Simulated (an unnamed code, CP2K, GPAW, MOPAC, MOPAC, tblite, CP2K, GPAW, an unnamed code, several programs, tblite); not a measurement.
# LiHF2: cheap methods against density-functional theory

Aim: run LiHF2 through methods of unlike cost and see what each gets.

Computed with MOPAC, tblite, CP2K, GPAW, the unnamed code (versions at each run) (no spin polarisation, static lattice; gaps from single points on the cell relaxed beforehand with r²SCAN+rVV10, unless a step's input says otherwise).

**1. The system as given**

It takes space group R-3m (No. 166, trigonal). Conventional cell: a = 2.935 Å, b = 2.935 Å, c = 13.094 Å, α = 90.00°, β = 90.00°, γ = 120.00°. Around Li (site symmetry -3m) lie 6 F at 1.99 Å. H (site symmetry -3m) is surrounded by 2 F at 1.13 Å. F (site symmetry 3m) has 1 H at 1.13 Å as nearest neighbours.

Structure file:

```
CELL_PARAMETERS angstrom
2.52912 -1.46762 -0.25696
2.52912 1.46762 -0.25696
-2.92720 0.00000 4.68458
ATOMIC_POSITIONS crystal
Li 0.00000 0.00000 0.00000
H 0.00000 0.00000 0.50000
F 0.17340 0.17340 0.75979
F 0.82660 0.82660 0.24021
```

The structure type (database structure) is imposed and need not be the compound's stable one.

**2. PM7 (semi-empirical, MOPAC 23.2.5)**

The gap of PM6 and PM7 is a difference of Hartree-Fock-like orbital energies, with no screening; it often comes out too large, and it hangs on the parameters.

run.mop

```
PM7 1SCF GRADIENTS AUX(PRECISION=6) THREADS=1
crystal as a cluster of 2x3x2 conventional cells

Li -7.587355 1 -1.467619 1 0.770883 1
H 1.065520 1 -1.467619 1 2.085328 1
F 1.182150 1 -1.467619 1 3.213241 1
F -4.109348 1 -1.467619 1 1.471337 1
Li -5.058236 1 0.000000 1 0.513922 1
H -6.521835 1 -0.000000 1 2.856211 1
F -6.405205 1 0.000000 1 3.984124 1
F -1.580229 1 0.000000 1 1.214376 1
Li -7.587355 1 -4.402856 1 0.770883 1
H 1.065520 1 -4.402856 1 2.085328 1
F 1.182150 1 -4.402856 1 3.213241 1
F -4.109348 1 -4.402856 1 1.471337 1
Li -5.058236 1 -2.935238 1 0.513922 1
H -6.521835 1 -2.935238 1 2.856211 1
F -6.405205 1 -2.935238 1 3.984124 1
F -1.580229 1 -2.935238 1 1.214376 1
Li -2.529118 1 -1.467619 1 0.256961 1
H -3.992717 1 -1.467619 1 2.599250 1
F -3.876086 1 -1.467619 1 3.727163 1
F -9.167584 1 -1.467619 1 1.985259 1
Li -5.456316 1 -1.467619 1 4.941539 1
H 3.196559 1 -1.467619 1 6.255984 1
F 3.313189 1 -1.467619 1 7.383897 1
F -1.978309 1 -1.467619 1 5.641993 1
Li 0.000000 1 0.000000 1 0.000000 1
H -1.463599 1 -0.000000 1 2.342289 1
F -1.346968 1 0.000000 1 3.470202 1
F -6.638466 1 0.000000 1 1.728298 1
Li -2.927197 1 0.000000 1 4.684578 1
H -4.390796 1 -0.000000 1 7.026867 1
F -4.274166 1 0.000000 1 8.154780 1
F 0.550810 1 0.000000 1 5.385032 1
Li -7.587355 1 -7.338094 1 0.770883 1
H 1.065520 1 -7.338094 1 2.085328 1
F 1.182150 1 -7.338094 1 3.213241 1
F -4.109348 1 -7.338094 1 1.471337 1
Li -5.058236 1 -5.870475 1 0.513922 1
H -6.521835 1 -5.870475 1 2.856211 1
F -6.405205 1 -5.870475 1 3.984124 1
F -1.580229 1 -5.870475 1 1.214376 1
Li -2.529118 1 -4.402856 1 0.256961 1
H -3.992717 1 -4.402856 1 2.599250 1
F -3.876086 1 -4.402856 1 3.727163 1
F -9.167584 1 -4.402856 1 1.985259 1
Li -5.456316 1 -4.402856 1 4.941539 1
H 3.196559 1 -4.402856 1 6.255984 1
F 3.313189 1 -4.402856 1 7.383897 1
F -1.978309 1 -4.402856 1 5.641993 1
Li 0.000000 1 -2.935238 1 0.000000 1
H -1.463599 1 -2.935238 1 2.342289 1
F -1.346968 1 -2.935238 1 3.470202 1
F -6.638466 1 -2.935238 1 1.728298 1
Li -2.927197 1 -2.935238 1 4.684578 1
H -4.390796 1 -2.935238 1 7.026867 1
F -4.274166 1 -2.935238 1 8.154780 1
F 0.550810 1 -2.935238 1 5.385032 1
Li -0.398079 1 -1.467619 1 4.427617 1
H -1.861678 1 -1.467619 1 6.769906 1
F -1.745047 1 -1.467619 1 7.897819 1
F -7.036545 1 -1.467619 1 6.155915 1
Li 2.131039 1 0.000000 1 4.170656 1
H 0.667440 1 -0.000000 1 6.512945 1
F 0.784071 1 0.000000 1 7.640858 1
F -4.507427 1 0.000000 1 5.898954 1
Li -2.529118 1 -7.338094 1 0.256961 1
H -3.992717 1 -7.338094 1 2.599250 1
F -3.876086 1 -7.338094 1 3.727163 1
F -9.167584 1 -7.338094 1 1.985259 1
Li -5.456316 1 -7.338094 1 4.941539 1
H 3.196559 1 -7.338094 1 6.255984 1
F 3.313189 1 -7.338094 1 7.383897 1
F -1.978309 1 -7.338094 1 5.641993 1
Li 0.000000 1 -5.870475 1 0.000000 1
H -1.463599 1 -5.870475 1 2.342289 1
F -1.346968 1 -5.870475 1 3.470202 1
F -6.638466 1 -5.870475 1 1.728298 1
Li -2.927197 1 -5.870475 1 4.684578 1
H -4.390796 1 -5.870475 1 7.026867 1
F -4.274166 1 -5.870475 1 8.154780 1
F 0.550810 1 -5.870475 1 5.385032 1
Li -0.398079 1 -4.402856 1 4.427617 1
H -1.861678 1 -4.402856 1 6.769906 1
F -1.745047 1 -4.402856 1 7.897819 1
F -7.036545 1 -4.402856 1 6.155915 1
Li 2.131039 1 -2.935238 1 4.170656 1
H 0.667440 1 -2.935238 1 6.512945 1
F 0.784071 1 -2.935238 1 7.640858 1
F -4.507427 1 -2.935238 1 5.898954 1
Li -0.398079 1 -7.338094 1 4.427617 1
H -1.861678 1 -7.338094 1 6.769906 1
F -1.745047 1 -7.338094 1 7.897819 1
F -7.036545 1 -7.338094 1 6.155915 1
Li 2.131039 1 -5.870475 1 4.170656 1
H 0.667440 1 -5.870475 1 6.512945 1
F 0.784071 1 -5.870475 1 7.640858 1
F -4.507427 1 -5.870475 1 5.898954 1
Tv -10.116473 1 0.000000 1 1.027844 1
Tv 0.000000 1 -8.805713 1 0.000000 1
Tv 4.262078 1 0.000000 1 8.341312 1
```

Command:

```sh
$ mopac run.mop
```

Log (excerpt; [...] marks lines left out):

```text
[...]
           Empirical Formula: H24 Li24 F48  =    96 atoms
[...]
     SCF FIELD WAS ACHIEVED
[...]
                                                       MOPAC v23.2.5 Linux
          FINAL HEAT OF FORMATION =      -4439.51490 KCAL/MOL =  -18574.93032 KJ/MOL
          H.o.F. per unit cell    =       -184.97979 KCAL, for 24 unit cells, unit cell = H1 Li1 F2
          GRADIENT NORM           =        187.70919          =       19.15799 PER ATOM
          IONIZATION POTENTIAL    =         11.855090 EV
          HOMO LUMO ENERGIES (EV) =        -11.855 -1.914
          NO. OF FILLED LEVELS    =        192
          MOLECULAR WEIGHT        =       1102.6728         POINT GROUP:  C1
          VOLUME OF UNIT CELL     =        781.643 CUBIC ANGSTROMS
          DENSITY                 =          2.343 GRAMS/CC
                              A   =         10.169 ANGSTROMS
                              B   =          8.806 ANGSTROMS
                              C   =          9.367 ANGSTROMS
[...]
                             CARTESIAN COORDINATES
   1   Li       -7.587355000    -1.467619000     0.770883000
   2    H        1.065520000    -1.467619000     2.085328000
   3    F        1.182150000    -1.467619000     3.213241000
   4    F       -4.109348000    -1.467619000     1.471337000
   5   Li       -5.058236000     0.000000000     0.513922000
   6    H       -6.521835000    -0.000000000     2.856211000
   7    F       -6.405205000     0.000000000     3.984124000
   8    F       -1.580229000     0.000000000     1.214376000
   9   Li       -7.587355000    -4.402856000     0.770883000
  10    H        1.065520000    -4.402856000     2.085328000
  11    F        1.182150000    -4.402856000     3.213241000
  12    F       -4.109348000    -4.402856000     1.471337000
  13   Li       -5.058236000    -2.935238000     0.513922000
[...]
              NET ATOMIC CHARGES AND DIPOLE CONTRIBUTIONS
  ATOM NO.   TYPE          CHARGE      No. of ELECS.   s-Pop       p-Pop
    1         Li           0.883597        0.1164     0.11630     0.00011
    2          H           0.454942        0.5451     0.54506
    3          F          -0.669270        7.6693     1.95742     5.71185
    4          F          -0.669269        7.6693     1.95742     5.71185
    5         Li           0.883599        0.1164     0.11630     0.00011
    6          H           0.454941        0.5451     0.54506
    7          F          -0.669269        7.6693     1.95742     5.71185
    8          F          -0.669269        7.6693     1.95742     5.71185
    9         Li           0.883596        0.1164     0.11630     0.00011
   10          H           0.454942        0.5451     0.54506
   11          F          -0.669270        7.6693     1.95742     5.71185
   12          F          -0.669269        7.6693     1.95742     5.71185
[...]
 * JOB ENDED NORMALLY *
[...]
```

Gap 9.94 eV. The 96 atoms of the cluster fold only a few k-points onto the zone centre, so gap and energy may not be converged in the cluster's size.

Further single points at scaled volumes (the reference cell, shape and fractional coordinates held; logs not shown):

```csv
volume (Å³/atom),"energy (meV/atom, from the lowest)"
7.17,0.0
7.65,6.1
8.14,24.0
8.63,47.1
9.12,77.7
```

The lowest point lies at the end of the range, so no fit is made.

**3. GFN1-xTB (tight binding, tblite 0.8.0)**

run.py

```python
import json
from ase import Atoms
from ase.build import make_supercell
from ase.units import Bohr, GPa, Hartree
from tblite.interface import Calculator

atoms = Atoms(['Li', 'H', 'F', 'F'],
              cell=[[2.529118, -1.467619, -0.256961], [2.529118, 1.467619, -0.256961], [-2.927197, -0.0, 4.684578]],
              scaled_positions=[[0.0, 0.0, 0.0], [-0.0, -0.0, 0.5], [0.1734, 0.1734, 0.759794], [0.8266, 0.8266, 0.240206]],
              pbc=True)
cluster = make_supercell(atoms, [[-2, -2, 0], [3, -3, 0], [2, 2, 2]])
calc = Calculator('GFN1-xTB', cluster.numbers, cluster.positions / Bohr, lattice=cluster.cell[:] / Bohr, periodic=cluster.pbc)
calc.set('temperature', 0.02 / Hartree)
calc.set('max-iter', 150)
res = calc.singlepoint()
levels = res.get('orbital-energies') * Hartree
nv = round(res.get('orbital-occupations').sum() / 2)
cells = len(cluster) // len(atoms)
out = {'energy_per_cell': res.get('energy') * Hartree / cells, 'homo': levels[nv - 1], 'lumo': levels[nv],
       'stress': (-res.get('virial') * Hartree / cluster.get_volume() / GPa).tolist(), 'charges': res.get('charges')[:len(atoms)].tolist(), 'electrons': 2 * nv / cells}
json.dump(out, open('results.json', 'w'))
for key, value in out.items():
    print(key, value)
```

Command:

```sh
$ python run.py
```

Log:

```text
------------------------------------------------------------
  cycle        total energy    energy error   density error
------------------------------------------------------------
      1     -267.2942541332  -2.6724834E+02   5.9998526E-01
      2     -270.2613958809  -2.9671417E+00   3.2868371E-01
      3     -270.2899135039  -2.8517623E-02   1.0886734E-01
      4     -270.2980990038  -8.1854999E-03   1.1323435E-02
      5     -270.2810682527   1.7030751E-02   2.0057251E-02
      6     -270.3019401230  -2.0871870E-02   1.3788646E-03
      7     -270.3020367117  -9.6588698E-05   2.0932843E-05
      8     -270.3020367093   2.3580924E-09   9.1165668E-06
------------------------------------------------------------

energy_per_cell -306.4705443362578
homo -16.42211090611418
lumo -13.119132402298169
stress [[0.5403950485852947, 1.8075328361114828e-06, -0.08278566191660118], [1.8075328362849181e-06, 0.4665066003727125, -6.171228981852363e-07], [-0.08278566191660094, -6.171228983034706e-07, -0.17805512413666502]]
charges [0.35012386707045184, 0.4226434285423245, -0.3863807320527204, -0.38637922809033665]
electrons 16.0
```

Hardware: 1 thread of Arm Neoverse V1, shared host.

Gap 3.30 eV; pressure 0.3 GPa. The 96 atoms of the cluster fold only a few k-points onto the zone centre, so gap and energy may not be converged in the cluster's size.

Further single points at scaled volumes (the reference cell, shape and fractional coordinates held; logs not shown):

```csv
volume (Å³/atom),"energy (meV/atom, from the lowest)"
7.17,30.7
7.65,7.3
8.14,0.0
8.63,4.4
9.12,17.3
```

A third-order Birch-Murnaghan fit gives V₀ = 8.18 Å³ an atom and B₀ = 62 GPa, with shape and fractional coordinates held.

**4. GFN2-xTB (tight binding, tblite 0.8.0)**

run.py

```python
import json
from ase import Atoms
from ase.build import make_supercell
from ase.units import Bohr, GPa, Hartree
from tblite.interface import Calculator

atoms = Atoms(['Li', 'H', 'F', 'F'],
              cell=[[2.529118, -1.467619, -0.256961], [2.529118, 1.467619, -0.256961], [-2.927197, -0.0, 4.684578]],
              scaled_positions=[[0.0, 0.0, 0.0], [-0.0, -0.0, 0.5], [0.1734, 0.1734, 0.759794], [0.8266, 0.8266, 0.240206]],
              pbc=True)
cluster = make_supercell(atoms, [[-2, -2, 0], [3, -3, 0], [2, 2, 2]])
calc = Calculator('GFN2-xTB', cluster.numbers, cluster.positions / Bohr, lattice=cluster.cell[:] / Bohr, periodic=cluster.pbc)
calc.set('temperature', 0.02 / Hartree)
calc.set('max-iter', 150)
res = calc.singlepoint()
levels = res.get('orbital-energies') * Hartree
nv = round(res.get('orbital-occupations').sum() / 2)
cells = len(cluster) // len(atoms)
out = {'energy_per_cell': res.get('energy') * Hartree / cells, 'homo': levels[nv - 1], 'lumo': levels[nv],
       'stress': (-res.get('virial') * Hartree / cluster.get_volume() / GPa).tolist(), 'charges': res.get('charges')[:len(atoms)].tolist(), 'electrons': 2 * nv / cells}
json.dump(out, open('results.json', 'w'))
for key, value in out.items():
    print(key, value)
```

Command:

```sh
$ python run.py
```

Log:

```text
------------------------------------------------------------
  cycle        total energy    energy error   density error
------------------------------------------------------------
      1     -243.5998744757  -2.4392926E+02   2.7114477E-01
      2     -246.5447772497  -2.9449028E+00   2.1762590E-01
      3     -246.8142945753  -2.6951733E-01   2.1468994E-01
      4     -246.8295311332  -1.5236558E-02   1.0509265E-01
      5     -246.8813736237  -5.1842490E-02   6.0249909E-02
      6     -246.9017036668  -2.0330043E-02   3.4918670E-03
      7     -246.9017343528  -3.0686036E-05   2.3546160E-03
      8     -246.9017422504  -7.8975647E-06   6.6185659E-04
      9     -246.9017444453  -2.1948735E-06   1.8847179E-04
     10     -246.9017447053  -2.6004267E-07   3.9719037E-06
------------------------------------------------------------

energy_per_cell -279.93911188610485
homo -15.281776607153873
lumo -9.092849521784364
stress [[11.413798018661591, 3.715585445259454e-06, 0.9922886415921113], [3.7155854454221033e-06, 11.384710517337485, -1.2655878787755557e-06], [0.9922886415921105, -1.265587878912015e-06, 18.088173437815293]]
charges [0.23408739863821354, 0.3947369884207138, -0.31440934867597337, -0.3144077253665194]
electrons 16.0
```

Gap 6.19 eV; pressure 13.6 GPa. The 96 atoms of the cluster fold only a few k-points onto the zone centre, so gap and energy may not be converged in the cluster's size.

Further single points at scaled volumes (the reference cell, shape and fractional coordinates held; logs not shown):

```csv
volume (Å³/atom),"energy (meV/atom, from the lowest)"
7.17,177.8
7.65,107.3
8.14,57.2
8.63,22.7
9.12,0.0
```

The lowest point lies at the end of the range, so no fit is made.

**5. PBE/DZVP (small basis, CP2K 2026.2)**

A small atomic basis brings errors of its own in gap and pressure, and the grid adds noise to the pressure.

run.inp

```
&GLOBAL
 PROJECT run
 RUN_TYPE ENERGY_FORCE
 PRINT_LEVEL LOW
&END GLOBAL
&FORCE_EVAL
 METHOD QS
 STRESS_TENSOR ANALYTICAL
 &DFT
  BASIS_SET_FILE_NAME BASIS_MOLOPT
  POTENTIAL_FILE_NAME GTH_POTENTIALS
  &QS
   EXTRAPOLATION USE_GUESS
  &END QS
  &MGRID
   CUTOFF 700
   REL_CUTOFF 50
  &END MGRID
  &XC
   &XC_FUNCTIONAL PBE
   &END XC_FUNCTIONAL
  &END XC
  &KPOINTS
   SCHEME MONKHORST-PACK 7 7 5
   SYMMETRY F
   FULL_GRID F
  &END KPOINTS
  &SCF
   ADDED_MOS 10
   EPS_SCF 1e-6
   MAX_SCF 80
   &DIAGONALIZATION
   &END DIAGONALIZATION
   &MIXING
    METHOD BROYDEN_MIXING
    ALPHA 0.3
   &END MIXING
   &SMEAR
    METHOD FERMI_DIRAC
    ELECTRONIC_TEMPERATURE [K] 232
   &END SMEAR
   &PRINT
    &ITERATION_INFO
    &END ITERATION_INFO
   &END PRINT
  &END SCF
  &PRINT
   &BAND_STRUCTURE
    FILE_NAME bands.bs
    ADDED_MOS 6
    &KPOINT_SET
     UNITS B_VECTOR
     SPECIAL_POINT 0.00000000 0.00000000 0.00000000
     NPOINTS 0
    &END KPOINT_SET
    &KPOINT_SET
     UNITS B_VECTOR
     SPECIAL_POINT 0.34594238 -0.34594238 0.00000000
     NPOINTS 0
    &END KPOINT_SET
    &KPOINT_SET
     UNITS B_VECTOR
     SPECIAL_POINT 0.65405762 0.34594238 -1.00000000
     NPOINTS 0
    &END KPOINT_SET
    &KPOINT_SET
     UNITS B_VECTOR
     SPECIAL_POINT 0.50000000 0.50000000 -1.00000000
     NPOINTS 0
    &END KPOINT_SET
    &KPOINT_SET
     UNITS B_VECTOR
     SPECIAL_POINT 0.50000000 0.50000000 -0.50000000
     NPOINTS 0
    &END KPOINT_SET
    &KPOINT_SET
     UNITS B_VECTOR
     SPECIAL_POINT 0.69182936 0.30817064 -0.50000000
     NPOINTS 0
    &END KPOINT_SET
    &KPOINT_SET
     UNITS B_VECTOR
     SPECIAL_POINT 0.30817064 -0.30817064 0.50000000
     NPOINTS 0
    &END KPOINT_SET
    &KPOINT_SET
     UNITS B_VECTOR
     SPECIAL_POINT 0.00000000 0.00000000 0.50000000
     NPOINTS 0
    &END KPOINT_SET
    &KPOINT_SET
     UNITS B_VECTOR
     SPECIAL_POINT 0.50000000 0.00000000 0.00000000
     NPOINTS 0
    &END KPOINT_SET
    &KPOINT_SET
     UNITS B_VECTOR
     SPECIAL_POINT 0.00000000 0.06250000 0.38541700
     NPOINTS 0
    &END KPOINT_SET
    &KPOINT_SET
     UNITS B_VECTOR
     SPECIAL_POINT 0.25000000 0.00000000 0.00000000
     NPOINTS 0
    &END KPOINT_SET
    &KPOINT_SET
     UNITS B_VECTOR
     SPECIAL_POINT 0.00000000 0.25000000 0.00000000
     NPOINTS 0
    &END KPOINT_SET
    &KPOINT_SET
     UNITS B_VECTOR
     SPECIAL_POINT 0.00000000 0.00000000 0.25000000
     NPOINTS 0
    &END KPOINT_SET
    &KPOINT_SET
     UNITS B_VECTOR
     SPECIAL_POINT 0.25000000 0.25000000 0.00000000
     NPOINTS 0
    &END KPOINT_SET
    &KPOINT_SET
     UNITS B_VECTOR
     SPECIAL_POINT 0.25000000 0.00000000 0.25000000
     NPOINTS 0
    &END KPOINT_SET
    &KPOINT_SET
     UNITS B_VECTOR
     SPECIAL_POINT 0.00000000 0.25000000 0.25000000
     NPOINTS 0
    &END KPOINT_SET
    &KPOINT_SET
     UNITS B_VECTOR
     SPECIAL_POINT 0.25000000 0.25000000 0.25000000
     NPOINTS 0
    &END KPOINT_SET
   &END BAND_STRUCTURE
  &END PRINT
 &END DFT
 &SUBSYS
  &CELL
   A 2.93536590 0.00000000 0.00000000
   B 1.46781122 2.54202737 0.00000000
   C -2.93216669 -1.69278859 4.36470159
  &END CELL
  &COORD
   SCALED
   Li 0.00000000 0.00000000 0.00000000
   H -0.00000000 -0.00000000 0.50000000
   F 0.17340035 0.17340035 0.75979438
   F 0.82659965 0.82659965 0.24020562
  &END COORD
  &KIND Li
   BASIS_SET DZVP-MOLOPT-SR-GTH
   POTENTIAL GTH-PBE
  &END KIND
  &KIND H
   BASIS_SET DZVP-MOLOPT-SR-GTH
   POTENTIAL GTH-PBE
  &END KIND
  &KIND F
   BASIS_SET DZVP-MOLOPT-SR-GTH
   POTENTIAL GTH-PBE
  &END KIND
 &END SUBSYS
 &PRINT
  &STRESS_TENSOR
  &END STRESS_TENSOR
  &FORCES
  &END FORCES
 &END PRINT
&END FORCE_EVAL
```

Command:

```sh
$ cp2k.psmp -i run.inp
```

Log (excerpt; [...] marks lines left out):

```text
[...]
 CP2K| version string:                                       CP2K version 2026.2
[...]
                             - Atoms:                                          4
[...]
                             - Spherical basis functions:                     37
[...]
 Number of electrons:                                                         18
[...]
     1 NoMix/Diag. 0.30E+00     0.83693477       -56.6467883522 -5.66E+01
[...]
    12 Broy./Diag. 0.30E+00     0.00000038       -56.7187213610 -3.93E-05
  *** SCF run converged in    12 steps ***
[...]
  Overlap energy of the core charge distribution:               0.00000000000190
  Self energy of the core charge distribution:               -136.38247221850733
  Core Hamiltonian energy:                                     37.39723361169797
  Hartree energy:                                              53.93106581269218
  Exchange-correlation energy:                                -11.66454856687779
  Electronic entropic energy:                                  -0.00000000000000
  Fermi energy:                                                 0.18090473728749
  Total energy:                                               -56.71872136099307
  Total energy (extrapolated to T->0):                        -56.71872136099307
[...]
 ENERGY| Total FORCE_EVAL ( QS ) energy [hartree]            -56.718719850011198
 FORCES| Atomic forces [hartree/bohr]
 FORCES|   Atom     x               y               z               |f|
 FORCES|      1 -8.18963316E-17  7.68130125E-17  3.01494985E-16   3.21724220E-16
 FORCES|      2  3.87327329E-16 -1.00630217E-15 -3.37466909E-15   3.54274724E-15
 FORCES|      3 -1.08088835E-03 -6.24015424E-04  3.32531246E-03   3.55181895E-03
 FORCES|      4  1.08088835E-03  6.24015424E-04 -3.32531246E-03   3.55181895E-03
 FORCES| Sum    -4.34929870E-14 -2.74725988E-14 -3.87112217E-14
 FORCES| Total atomic force                                       6.43812262E-14
[...]
```

It took 26 s on 2 threads of Arm Neoverse V1, shared host; peak memory 0.31 GiB.

Gap 8.50 eV; pressure 5.6 GPa.

Further single points at scaled volumes (the reference cell, shape and fractional coordinates held; logs not shown):

```csv
volume (Å³/atom),"energy (meV/atom, from the lowest)"
7.17,83.6
7.65,35.2
8.14,9.4
8.63,0.0
9.12,3.0
```

A third-order Birch-Murnaghan fit gives V₀ = 8.74 Å³ an atom and B₀ = 67 GPa, with shape and fractional coordinates held.

(Part 1 of 2 ends here.)
